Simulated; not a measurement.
# C3H9Sc: a spread of methods and bases, part 2 of 2

Gaussian basis; the settings change from run to run.

**8. CAM-B3LYP/6-31G**

Set apart from the defaults: coordinates scaled by 0.96, D4 dispersion.

File in.yaml:

```yaml
crystal:
  periodic: [false, false, false]
  atoms:
    - {symbol: C, position_ang: [-0.720263, 1.843484, -0.609980]}
    - {symbol: Sc, position_ang: [0.231191, 0.007849, -0.258557]}
    - {symbol: C, position_ang: [1.548883, -0.103589, 1.369106]}
    - {symbol: C, position_ang: [-0.794779, -1.739316, -0.799598]}
    - {symbol: H, position_ang: [-0.197754, 2.445045, -1.302868]}
    - {symbol: H, position_ang: [-0.794569, 2.411343, 0.275298]}
    - {symbol: H, position_ang: [-1.696266, 1.723611, -0.988732]}
    - {symbol: H, position_ang: [1.326836, -0.924926, 1.991457]}
    - {symbol: H, position_ang: [1.515138, 0.762687, 1.968092]}
    - {symbol: H, position_ang: [2.554078, -0.223048, 1.068733]}
    - {symbol: H, position_ang: [-0.486105, -2.117760, -1.735680]}
    - {symbol: H, position_ang: [-1.832336, -1.570250, -0.876753]}
    - {symbol: H, position_ang: [-0.654054, -2.515142, -0.100528]}
basis:
  gaussian: {orbitals: 6-31G}
hamiltonian: {xc: {name: CAM-B3LYP}, dispersion: d4}
output: {forces: true}
```

Command:

```console
dft run in.yaml --threads 4 --pin off --events-out ev --progress --plain --max-ram 10444MiB
```

Log:

```text
Functional definition: CAM-B3LYP
  name "CAM-B3LYP"
  cite "Yanai, Tew & Handy, Chem. Phys. Lett. 393, 51 (2004) doi:10.1016/j.cplett.2004.06.011"
  cite "Iikura, Tsuneda, Yanai & Hirao, J. Chem. Phys. 115, 3540 (2001) doi:10.1063/1.1383587"
  cite "Becke, Phys. Rev. A 38, 3098 (1988) doi:10.1103/PhysRevA.38.3098"
  cite "Lee, Yang & Parr, Phys. Rev. B 37, 785 (1988) doi:10.1103/PhysRevB.37.785"
  cite "Vosko, Wilk & Nusair, Can. J. Phys. 58, 1200 (1980) doi:10.1139/p80-159"
  parameter alpha = 0.19
  parameter beta = 0.46
  parameter omega = 0.33/bohr
  parameter ac = 0.81
  # Exact exchange under (alpha + beta erf(omega r))/r, Becke's under what is left of 1/r.
  exchange = (1 - alpha - beta)*b88_x + beta*b88_x_sr(omega) + alpha*exact_x + beta*exact_x_lr(omega)
  correlation = (1 - ac)*vwn5_c + ac*lyp_c
1069 factors; integrals over basis functions are off by at most 1.8e-4 eV
368 factors; integrals over basis functions are off by at most 3.1e-5 eV
mean field evaluation 1: about -23940.3857 eV, gradient 7.2e1 eV
mean field evaluation 2: about -23938.0055 eV, gradient 7.7e1 eV
mean field evaluation 4: about -23952.9225 eV, gradient 1.2e0 eV
mean field evaluation 8: about -23953.0813 eV, gradient 5.2e-2 eV
mean field evaluation 16: about -23953.0814 eV, gradient 1.1e-4 eV
mean field -23953.08139789 eV, -880.2595053909 hartree, gradient 2.2e-5 eV, S^2 0.000000; 0 other end points of the search recorded, 0 dependent functions left out
the calculation of the forces begins
reference -23953.08158239 eV, -880.2595121709 hartree; 24, 24 occupied and 50, 50 virtual orbitals, 1069 factors
Total energy: -23953.26016512 eV, -880.2660749652 hartree
Atom 0 at    -0.720263     1.843484    -0.609980 Å, force     0.258130    -0.504398     0.073068 eV/Å
Atom 1 at     0.231191     0.007849    -0.258557 Å, force     0.392526     0.013491    -0.441589 eV/Å
Atom 2 at     1.548883    -0.103589     1.369106 Å, force    -0.350673     0.038446    -0.451692 eV/Å
Atom 3 at    -0.794779    -1.739316    -0.799598 Å, force     0.297417     0.470791     0.144993 eV/Å
Atom 4 at    -0.197754     2.445045    -1.302868 Å, force     0.918804     0.944859    -1.161601 eV/Å
Atom 5 at    -0.794569     2.411343     0.275298 Å, force    -0.097678     0.883448     1.520872 eV/Å
Atom 6 at    -1.696266     1.723611    -0.988732 Å, force    -1.623887    -0.282549    -0.621950 eV/Å
Atom 7 at     1.326836    -0.924926     1.991457 Å, force    -0.441246    -1.386890     0.997259 eV/Å
Atom 8 at     1.515138     0.762687     1.968092 Å, force    -0.120958     1.480302     0.958333 eV/Å
Atom 9 at     2.554078    -0.223048     1.068733 Å, force     1.653814    -0.196503    -0.572855 eV/Å
Atom 10 at    -0.486105    -2.117760    -1.735680 Å, force     0.565663    -0.574985    -1.568219 eV/Å
Atom 11 at    -1.832336    -1.570250    -0.876753 Å, force    -1.728643     0.360384    -0.097661 eV/Å
Atom 12 at    -0.654054    -2.515142    -0.100528 Å, force     0.276731    -1.246396     1.221042 eV/Å
Dipole moment:     0.250192     0.009464    -0.276401 e Å
```

Wall time 2.5 s (4 threads of Intel Xeon Platinum 8259CL at 2.50GHz, shared host).

Largest force 1.769 eV/Å, dipole 1.79 D.

**9. wPBEh/6-31G**

Set apart from the defaults: atoms shaken by 0.08 Å, the search for lower states set to full.

File in.yaml:

```yaml
crystal:
  periodic: [false, false, false]
  atoms:
    - {symbol: C, position_ang: [-0.685211, 1.842041, -0.735676]}
    - {symbol: Sc, position_ang: [0.262083, -0.159165, -0.349442]}
    - {symbol: C, position_ang: [1.577258, -0.138946, 1.445461]}
    - {symbol: C, position_ang: [-0.831923, -1.879545, -0.928574]}
    - {symbol: H, position_ang: [-0.227569, 2.392463, -1.386627]}
    - {symbol: H, position_ang: [-0.813143, 2.575206, 0.309501]}
    - {symbol: H, position_ang: [-1.850391, 1.835937, -1.012187]}
    - {symbol: H, position_ang: [1.313859, -0.865078, 2.049910]}
    - {symbol: H, position_ang: [1.673289, 0.810428, 1.837255]}
    - {symbol: H, position_ang: [2.657651, -0.145623, 1.000318]}
    - {symbol: H, position_ang: [-0.332106, -2.221850, -1.861971]}
    - {symbol: H, position_ang: [-1.800611, -1.668828, -0.942597]}
    - {symbol: H, position_ang: [-0.751440, -2.524943, -0.052235]}
basis:
  gaussian: {orbitals: 6-31G}
hamiltonian: {xc: {name: wPBEh}}
scf: {lower_state_search: full}
```

The command is unchanged.

Log:

```text
Functional definition: wPBEh
  name "wPBEh"
  cite "Heyd, Scuseria & Ernzerhof, J. Chem. Phys. 118, 8207 (2003) doi:10.1063/1.1564060"
  cite "Krukau, Vydrov, Izmaylov & Scuseria, J. Chem. Phys. 125, 224106 (2006) doi:10.1063/1.2404663"
  cite "Heyd & Scuseria, J. Chem. Phys. 120, 7274 (2004) doi:10.1063/1.1668634"
  cite "Ernzerhof & Perdew, J. Chem. Phys. 109, 3313 (1998) doi:10.1063/1.476928"
  cite "Perdew, Burke & Ernzerhof, Phys. Rev. Lett. 77, 3865 (1996) doi:10.1103/PhysRevLett.77.3865"
  parent pbe
  parameter a = 0.25
  parameter omega = 0.11/bohr
  exchange = wpbe_x - a*pbe_x_sr(omega) + a*exact_x_sr(omega)
  correlation = pbe_c
1069 factors; integrals over basis functions are off by at most 2.1e-4 eV
142 factors; integrals over basis functions are off by at most 8.7e-7 eV
mean field evaluation 1: about -23927.1651 eV, gradient 8.2e1 eV
mean field evaluation 2: about -23927.4336 eV, gradient 8.2e1 eV
mean field evaluation 4: about -23939.2096 eV, gradient 4.2e1 eV
mean field evaluation 8: about -23944.4082 eV, gradient 1.3e0 eV
mean field evaluation 16: about -23944.4322 eV, gradient 3.4e-4 eV
mean field evaluation 32: about -23901.4136 eV, gradient 7.4e1 eV
mean field evaluation 64: about -23944.4322 eV, gradient 2.2e-2 eV
mean field evaluation 96: about -23944.2067 eV, gradient 2.5e0 eV
mean field -23944.43221020 eV, -879.9416536059 hartree, gradient 3.4e-5 eV, S^2 0.000000; 3 other end points of the search recorded, 0 dependent functions left out
reference -23944.43230941 eV, -879.9416572515 hartree; 24, 24 occupied and 50, 50 virtual orbitals, 1069 factors
Total energy: -23944.43230941 eV, -879.9416572515 hartree
```

Wall time 3.5 s (4 threads of Intel Xeon Platinum 8259CL at 2.50GHz, shared host).

**10. B3LYP/aug-cc-pVDZ**

Set apart from the defaults: atoms shaken by 0.03 Å, D3(BJ) with three-body dispersion.

File in.yaml:

```yaml
crystal:
  periodic: [false, false, false]
  atoms:
    - {symbol: C, position_ang: [-0.788465, 1.900733, -0.701385]}
    - {symbol: Sc, position_ang: [0.255163, 0.011697, -0.270844]}
    - {symbol: C, position_ang: [1.651201, -0.143917, 1.428969]}
    - {symbol: C, position_ang: [-0.826097, -1.806112, -0.872003]}
    - {symbol: H, position_ang: [-0.209494, 2.532582, -1.365349]}
    - {symbol: H, position_ang: [-0.884281, 2.498377, 0.236871]}
    - {symbol: H, position_ang: [-1.794914, 1.781456, -1.069841]}
    - {symbol: H, position_ang: [1.320834, -0.980110, 2.070627]}
    - {symbol: H, position_ang: [1.544030, 0.837515, 2.016632]}
    - {symbol: H, position_ang: [2.662016, -0.253033, 1.131189]}
    - {symbol: H, position_ang: [-0.477354, -2.179234, -1.780093]}
    - {symbol: H, position_ang: [-1.879142, -1.643456, -0.912510]}
    - {symbol: H, position_ang: [-0.665544, -2.589417, -0.108592]}
basis:
  gaussian: {orbitals: aug-cc-pVDZ}
hamiltonian: {xc: {name: B3LYP}, dispersion: d3bjatm}
```

Launched as before.

Log:

```text
Functional definition: B3LYP
  name "B3LYP"
  cite "Stephens, Devlin, Chabalowski & Frisch, J. Phys. Chem. 98, 11623 (1994) doi:10.1021/j100096a001"
  cite "Becke, Phys. Rev. A 38, 3098 (1988) doi:10.1103/PhysRevA.38.3098"
  cite "Lee, Yang & Parr, Phys. Rev. B 37, 785 (1988) doi:10.1103/PhysRevB.37.785"
  cite "Vosko, Wilk & Nusair, Can. J. Phys. 58, 1200 (1980) doi:10.1139/p80-159"
  parameter a0 = 0.2
  parameter ax = 0.72
  parameter ac = 0.81
  exchange = (1 - a0 - ax)*slater_x + ax*b88_x + a0*exact_x
  correlation = (1 - ac)*vwn_rpa_c + ac*lyp_c
1894 factors; their error is unknown
mean field evaluation 1: about -23932.2383 eV, gradient 1.0e2 eV
mean field evaluation 2: about -23853.4464 eV, gradient 1.9e2 eV
mean field evaluation 4: about -23957.6959 eV, gradient 1.3e1 eV
mean field evaluation 8: about -23958.1596 eV, gradient 2.7e-1 eV
mean field evaluation 16: about -23958.2367 eV, gradient 5.8e-4 eV
mean field -23958.23670968 eV, -880.4489596047 hartree, gradient 3.1e-5 eV, S^2 0.000000; 0 other end points of the search recorded, 0 dependent functions left out
reference -23958.23716664 eV, -880.4489763976 hartree; 24, 24 occupied and 185, 185 virtual orbitals, 1894 factors
Total energy: -23958.63653118 eV, -880.4636527739 hartree
```

Wall time 3.8 s (4 threads of Intel Xeon Platinum 8259CL at 2.50GHz, shared host).

**11. All runs side by side**

```
              level  charge  multiplicity  geometry  functions  energy (eV)   time
   B3LYP/cc-pVTZ-DK       0             1   relaxed        284   -24057.960    7 s
       wB97/cc-pVDZ       0             1    shaken        130   -23951.993  4.4 s
 B2GP-PLYP/def2-SVP       0             1    shaken        118   -23936.904    7 s
r2SCAN50/def2-mTZVP       0             1    shaken        117   -23946.940  2.3 s
 B2PLYP/def2-mTZVPP       0             3   relaxed        135   -23946.029   38 s
     RPBE/def2-SVPD       1             2   relaxed        166   -24026.966   22 s
    CAM-B3LYP/6-31G       0             1    scaled         74   -23953.260  2.5 s
        wPBEh/6-31G       0             1    shaken         74   -23944.432  3.5 s
  B3LYP/aug-cc-pVDZ       0             1    shaken        209   -23958.637  3.8 s
```

**12. Outcome**

What follows sums up all 2 parts.

| quantity | value |
| --- | --- |
| runs | 9 |
| quickest | r2SCAN50/def2-mTZVP, 2.3 s |
| slowest | B2PLYP/def2-mTZVPP, 38 s |

In words: The runs differ in state or geometry as well as level, so their energies can't be set against each other. B2PLYP/def2-mTZVPP took 16 times as long as r2SCAN50/def2-mTZVP. The jobs differ in tasks and options as well as level. At the PBE0-D4/def2-TZVP geometry and in the same state, runs without warnings or point charges leave forces up to 0.21 eV/Å (B3LYP/cc-pVTZ-DK), against 1.8 eV/Å where the atoms were moved.
